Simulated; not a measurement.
# Ge₂H₄ (triplet): one geometry, many settings, part 2 of 2

Gaussian basis; the settings change from run to run. Earlier steps stand in the parts before.

## 7. CCSDT(Q) on ROHF/STO-3G

Contents of in.yaml:

```yaml
crystal:
  periodic: [false, false, false]
  atoms:
    - {symbol: Ge, position_ang: [0.019165, 0.000000, 1.227623]}
    - {symbol: Ge, position_ang: [0.019165, 0.000000, -1.227623]}
    - {symbol: H, position_ang: [-0.690593, 1.252282, 1.800430]}
    - {symbol: H, position_ang: [-0.690593, -1.252282, 1.800430]}
    - {symbol: H, position_ang: [-0.690593, 1.252282, -1.800430]}
    - {symbol: H, position_ang: [-0.690593, -1.252282, -1.800430]}
basis:
  gaussian: {orbitals: STO-3G}
magnetization: {spin_polarized: false, initial_magnetization: 2}
correlation: {method: ccsdt_q, electrons: outside_noble_gas}
accuracy: high
scf: {omitted_lower_state_checks: [cluster_reference]}
output: {forces: true}
```

The run is started by

```
> dft run in.yaml --threads 1 --pin off --events-out ev --progress --plain --max-ram 2393MiB
```

Log:

```text
Functional definition: HF
  name "HF"
  cite "Fock, Z. Phys. 61, 126 (1930) doi:10.1007/BF01340294"
  parent pbe
  exchange = exact_x
  correlation = 0
these checks for a lower state are left out or cut short: cluster_reference
557 factors; integrals over basis functions are off by at most 7.2e-9 eV
mean field evaluation 1: about -111722.9467 eV, gradient 7.4e0 eV
mean field evaluation 2: about -111722.9701 eV, gradient 7.4e0 eV
mean field evaluation 4: about -111723.6484 eV, gradient 3.4e-1 eV
mean field evaluation 8: about -111723.6486 eV, gradient 9.6e-8 eV
mean field -111723.64858639 eV, -4105.7683565409 hartree, gradient 1.8e-8 eV, S^2 2.000000; 0 other end points of the search recorded, 0 dependent functions left out
28 core orbitals not correlated, not the lowest: weight in the atoms' cores, before any rotation towards them, 0.578 or more for the frozen orbitals, at most 0.417 for the correlated occupied ones
reference -111723.64858639 eV, -4105.7683565409 hartree; 7, 5 occupied and 5, 7 virtual orbitals, 557 factors
second order -1.42098234 eV of doubles, -0.00697368 eV of singles
cycle   1  -1.91425512 eV  change   -4.9e-1 eV  update   6.3e-2
cycle   2  -2.22182424 eV  change   -3.1e-1 eV  update   2.7e-2
cycle   3  -2.23645441 eV  change   -1.5e-2 eV  update   6.1e-3
cycle   4  -2.24011861 eV  change   -3.7e-3 eV  update   2.1e-3
cycle   5  -2.23986505 eV  change    2.5e-4 eV  update   8.8e-4
cycle   6  -2.23948272 eV  change    3.8e-4 eV  update   3.2e-4
cycle   7  -2.23965533 eV  change   -1.7e-4 eV  update   9.9e-5
cycle   8  -2.23970975 eV  change   -5.4e-5 eV  update   3.9e-5
cycle   9  -2.23969268 eV  change    1.7e-5 eV  update   1.7e-5
cycle  10  -2.23969420 eV  change   -1.5e-6 eV  update   6.6e-6
cycle  11  -2.23969159 eV  change    2.6e-6 eV  update   2.7e-6
cycle  12  -2.23969340 eV  change   -1.8e-6 eV  update   9.9e-7
cycle  13  -2.23969345 eV  change   -5.2e-8 eV  update   3.7e-7
cycle  14  -2.23969324 eV  change    2.1e-7 eV  update   1.4e-7
cycle  15  -2.23969316 eV  change    7.6e-8 eV  update   5.6e-8
cycle  16  -2.23969314 eV  change    1.8e-8 eV  update   2.8e-8
cycle  17  -2.23969314 eV  change    3.8e-9 eV  update   1.7e-8
cycle  18  -2.23969299 eV  change    1.5e-7 eV  update   5.7e-8
cycle  19  -2.23969293 eV  change    6.6e-8 eV  update   2.1e-8
cycle  20  -2.23969291 eV  change    1.4e-8 eV  update   7.3e-9
cycle  21  -2.23969291 eV  change    2.5e-9 eV  update   3.0e-9
cycle  22  -2.23969291 eV  change  -7.8e-10 eV  update   1.2e-9
perturbative correction -0.00054858 eV, -0.0000201600 hartree
the calculation of the forces begins
Total energy: -111725.88882788 eV, -4105.8506838973 hartree
Atom 0 at     0.019165     0.000000     1.227623 Å, force    -1.205288     0.000000     0.227771 eV/Å
Atom 1 at     0.019165     0.000000    -1.227623 Å, force    -1.205288    -0.000000    -0.227771 eV/Å
Atom 2 at    -0.690593     1.252282     1.800430 Å, force     0.602644    -1.252840    -0.572665 eV/Å
Atom 3 at    -0.690593    -1.252282     1.800430 Å, force     0.602644     1.252840    -0.572665 eV/Å
Atom 4 at    -0.690593     1.252282    -1.800430 Å, force     0.602644    -1.252840     0.572665 eV/Å
Atom 5 at    -0.690593    -1.252282    -1.800430 Å, force     0.602644     1.252840     0.572665 eV/Å
Dipole moment:     0.145310    -0.000000    -0.000000 e Å
Checks for a lower state left out: cluster_reference
```

Run time: 11 s. Hardware: 1 thread of Arm Neoverse V2, shared host; peak memory 0.29 GiB.

From the report: correlation -2.2402 eV; T1 0.007; largest double amplitude 0.05.

## 8. HF/6-31G

Edit in.yaml of step 7 so:

```diff
@@ -10,7 +10,5 @@
 basis:
-  gaussian: {orbitals: STO-3G}
-magnetization: {spin_polarized: false, initial_magnetization: 2}
-correlation: {method: ccsdt_q, electrons: outside_noble_gas}
-accuracy: high
-scf: {omitted_lower_state_checks: [cluster_reference]}
-output: {forces: true}
+  gaussian: {orbitals: 6-31G}
+magnetization: {spin_polarized: true, initial_magnetization: 2}
+hamiltonian: {xc: hf}
+output: {forces: true, orbitals: {seedname: orbitals}}
```

The command is unchanged.

Log:

```text
Functional definition: HF
  name "HF"
  cite "Fock, Z. Phys. 61, 126 (1930) doi:10.1007/BF01340294"
  parent pbe
  exchange = exact_x
  correlation = 0
628 factors; integrals over basis functions are off by at most 4.0e-4 eV
mean field evaluation 1: about -112988.9790 eV, gradient 7.7e0 eV
mean field evaluation 2: about -112989.0321 eV, gradient 7.7e0 eV
mean field evaluation 4: about -112989.8820 eV, gradient 1.5e0 eV
mean field evaluation 8: about -112989.9134 eV, gradient 2.5e-1 eV
mean field -112989.91584424 eV, -4152.3028199603 hartree, gradient 1.6e-5 eV, S^2 2.004836; 0 other end points of the search recorded, 0 dependent functions left out
the calculation of the forces begins
reference -112989.91584424 eV, -4152.3028199603 hartree; 35, 33 occupied and 31, 33 virtual orbitals, 628 factors
Total energy: -112989.91584424 eV, -4152.3028199603 hartree
Atom 0 at     0.019165     0.000000     1.227623 Å, force    -0.126789     0.000000     0.233385 eV/Å
Atom 1 at     0.019165     0.000000    -1.227623 Å, force    -0.126788    -0.000000    -0.233385 eV/Å
Atom 2 at    -0.690593     1.252282     1.800430 Å, force     0.063394    -0.054239    -0.014896 eV/Å
Atom 3 at    -0.690593    -1.252282     1.800430 Å, force     0.063394     0.054239    -0.014896 eV/Å
Atom 4 at    -0.690593     1.252282    -1.800430 Å, force     0.063394    -0.054239     0.014896 eV/Å
Atom 5 at    -0.690593    -1.252282    -1.800430 Å, force     0.063394     0.054239     0.014896 eV/Å
Dipole moment:     0.082386    -0.000000     0.000000 e Å
```

Wall time 1.6 s (1 thread of Arm Neoverse V2, shared host).

From the report: ⟨S²⟩ of the determinant 2.005 (pure triplet: 2.00).

## 9. NEVPT4(SD)(4,4)/STO-3G

Edit in.yaml of step 8 so:

```diff
@@ -10,5 +10,4 @@
 basis:
-  gaussian: {orbitals: 6-31G}
-magnetization: {spin_polarized: true, initial_magnetization: 2}
-hamiltonian: {xc: hf}
-output: {forces: true, orbitals: {seedname: orbitals}}
+  gaussian: {orbitals: STO-3G}
+magnetization: {spin_polarized: false, initial_magnetization: 2}
+correlation: {method: fic_nevpt4_sd, electrons: all, active_space: {window: {electrons: 4, orbitals: 4}, states: [{multiplicity: 3, weights: [1, 1]}], root: 0}}
```

Same command.

Log:

```text
Functional definition: HF
  name "HF"
  cite "Fock, Z. Phys. 61, 126 (1930) doi:10.1007/BF01340294"
  parent pbe
  exchange = exact_x
  correlation = 0
529 factors; integrals over basis functions are off by at most 3.4e-8 eV
mean field evaluation 1: about -111722.9640 eV, gradient 7.4e0 eV
mean field evaluation 2: about -111722.9687 eV, gradient 7.4e0 eV
mean field evaluation 4: about -111723.6480 eV, gradient 3.4e-1 eV
mean field evaluation 8: about -111723.6486 eV, gradient 1.9e-6 eV
mean field -111723.64858633 eV, -4105.7683565388 hartree, gradient 3.0e-6 eV, S^2 2.000000; 0 other end points of the search recorded, 0 dependent functions left out
reference -111723.64858633 eV, -4105.7683565388 hartree; 35, 33 occupied and 5, 7 virtual orbitals, 529 factors
state -111723.79508187 eV, -4105.7737401504 hartree
state -111718.33833619 eV, -4105.5732084456 hartree
state -111723.79508187 eV, -4105.7737401504 hartree; corrected -111725.94296334 eV, -4105.8526733385 hartree
state -111718.33833619 eV, -4105.5732084456 hartree; corrected -111720.87815624 eV, -4105.6665451106 hartree
Total energy: -111725.94296334 eV, -4105.8526733385 hartree
```

Wall time 1.4 s (1 thread of Arm Neoverse V2, shared host).

From the report: 16 determinants; active occupations (of the averaged states) 1.49, 1.47, 1.01, 0.03.

## 10. CCSD(T) on UHF/def2-mTZVP

Edit in.yaml of step 9 so:

```diff
@@ -10,4 +10,5 @@
 basis:
-  gaussian: {orbitals: STO-3G}
-magnetization: {spin_polarized: false, initial_magnetization: 2}
-correlation: {method: fic_nevpt4_sd, electrons: all, active_space: {window: {electrons: 4, orbitals: 4}, states: [{multiplicity: 3, weights: [1, 1]}], root: 0}}
+  gaussian: {orbitals: def2-mTZVP}
+magnetization: {spin_polarized: true, initial_magnetization: 2}
+correlation: {method: ccsd_t, electrons: outside_noble_gas, diis_vectors: 1}
+accuracy: high
```

The command is unchanged.

Log:

```text
Functional definition: HF
  name "HF"
  cite "Fock, Z. Phys. 61, 126 (1930) doi:10.1007/BF01340294"
  parent pbe
  exchange = exact_x
  correlation = 0
1536 factors; integrals over basis functions are off by at most 4.5e-9 eV
mean field evaluation 1: about -113007.2566 eV, gradient 9.0e0 eV
mean field evaluation 2: about -113007.4921 eV, gradient 9.3e0 eV
mean field evaluation 4: about -113008.6235 eV, gradient 2.3e0 eV
mean field evaluation 8: about -113008.6657 eV, gradient 2.5e-1 eV
mean field evaluation 16: about -113008.6680 eV, gradient 1.7e-6 eV
mean field -113008.66802446 eV, -4152.9919498727 hartree, gradient 4.2e-8 eV, S^2 2.009235; 0 other end points of the search recorded, 0 dependent functions left out
28 core orbitals not correlated: weight in the atoms' cores, before any rotation towards them, 1.000 or more for the frozen orbitals, at most 0.000 for the correlated occupied ones
reference -113008.66802446 eV, -4152.9919498727 hartree; 7, 5 occupied and 49, 51 virtual orbitals, 1536 factors
second order -3.79464035 eV of doubles, -0.00000000 eV of singles
cycle   1  -4.48299887 eV  change   -6.9e-1 eV  update   7.3e-2
cycle   2  -4.79484088 eV  change   -3.1e-1 eV  update   2.9e-2
cycle   3  -4.81182836 eV  change   -1.7e-2 eV  update   6.6e-3
cycle   4  -4.81214768 eV  change   -3.2e-4 eV  update   2.5e-3
cycle   5  -4.81034916 eV  change    1.8e-3 eV  update   1.0e-3
cycle   6  -4.80958876 eV  change    7.6e-4 eV  update   4.9e-4
cycle   7  -4.80915035 eV  change    4.4e-4 eV  update   2.7e-4
cycle   8  -4.80911163 eV  change    3.9e-5 eV  update   1.2e-4
cycle   9  -4.80909876 eV  change    1.3e-5 eV  update   6.4e-5
cycle  10  -4.80910745 eV  change   -8.7e-6 eV  update   3.1e-5
cycle  11  -4.80910544 eV  change    2.0e-6 eV  update   1.5e-5
cycle  12  -4.80910657 eV  change   -1.1e-6 eV  update   7.6e-6
cycle  13  -4.80910571 eV  change    8.6e-7 eV  update   4.0e-6
cycle  14  -4.80910588 eV  change   -1.6e-7 eV  update   2.0e-6
cycle  15  -4.80910567 eV  change    2.0e-7 eV  update   1.1e-6
cycle  16  -4.80910564 eV  change    3.5e-8 eV  update   6.4e-7
cycle  17  -4.80910557 eV  change    6.2e-8 eV  update   3.7e-7
cycle  18  -4.80910560 eV  change   -3.0e-8 eV  update   2.1e-7
cycle  19  -4.80910560 eV  change    3.9e-9 eV  update   1.2e-7
cycle  20  -4.80910560 eV  change   -3.9e-9 eV  update   7.6e-8
cycle  21  -4.80910560 eV  change   6.4e-10 eV  update   4.9e-8
cycle  22  -4.80910560 eV  change    1.8e-9 eV  update   3.4e-8
cycle  23  -4.80910560 eV  change  -3.9e-10 eV  update   2.6e-8
cycle  24  -4.80910557 eV  change    2.7e-8 eV  update   6.3e-8
cycle  25  -4.80910557 eV  change    6.3e-9 eV  update   2.3e-8
cycle  26  -4.80910557 eV  change   5.3e-10 eV  update   1.0e-8
cycle  27  -4.80910557 eV  change   -1.1e-9 eV  update   5.9e-9
cycle  28  -4.80910557 eV  change  -5.7e-10 eV  update   2.6e-9
cycle  29  -4.80910557 eV  change  -2.6e-10 eV  update   1.1e-9
perturbative correction -0.13655769 eV, -0.0050184027 hartree
Total energy: -113013.61368773 eV, -4153.1736996454 hartree
```

Run time: 7 s. Hardware: 1 thread of Arm Neoverse V2, shared host; peak memory 0.36 GiB.

From the report: ⟨S²⟩ of the determinant 2.009 (pure triplet: 2.00); correlation -4.9457 eV; T1 0.015; largest double amplitude 0.03.

## 11. All runs side by side

Where basis and cores are those of an earlier UCCSDT(Q)/cc-pVDZ run (-113012.9212 eV), and the state is the same kind, the miss against it is given.

```csv
level,correlated,functions,energy (eV),from UCCSDT(Q) (meV),time
HF/cc-pVDZ (relativity set),,74,-113938.6753,,1.3 s
CISD/cc-pVDZ,outside noble gas,74,-113012.2885,632.7,8 s
CISD/cc-pVDZ,outside noble gas,74,-113012.2883,632.9,11 s
MP2 on UHF/cc-pVDZ,outside noble gas,74,-113011.6284,1292.8,11 s
CISD/def2-mTZVP,outside noble gas,84,-113013.0997,,8.5 s
CCSDT(Q) on ROHF/STO-3G,outside noble gas,40,-111725.8888,,11 s
HF/6-31G,,66,-112989.9158,,1.6 s
"NEVPT4(SD)(4,4)/STO-3G (lowest root of an average)",all,40,-111725.9430,,1.4 s
CCSD(T) on UHF/def2-mTZVP,outside noble gas,84,-113013.6137,,7 s
```

## 12. What came out

What follows sums up all 2 parts.

| quantity | value |
| --- | --- |
| runs | 9 |
| quickest | HF/cc-pVDZ (relativity set), 1.3 s |
| slowest | CCSDT(Q) on ROHF/STO-3G, 11 s |

What this shows: Total energies in different bases, with other cores or another treatment of relativity can't be set against each other. CCSDT(Q) on ROHF/STO-3G took 8 times as long as HF/cc-pVDZ (relativity set); the jobs differ in more than the method. Among the correlated runs with a miss given, it spans +633 to +1293 meV.
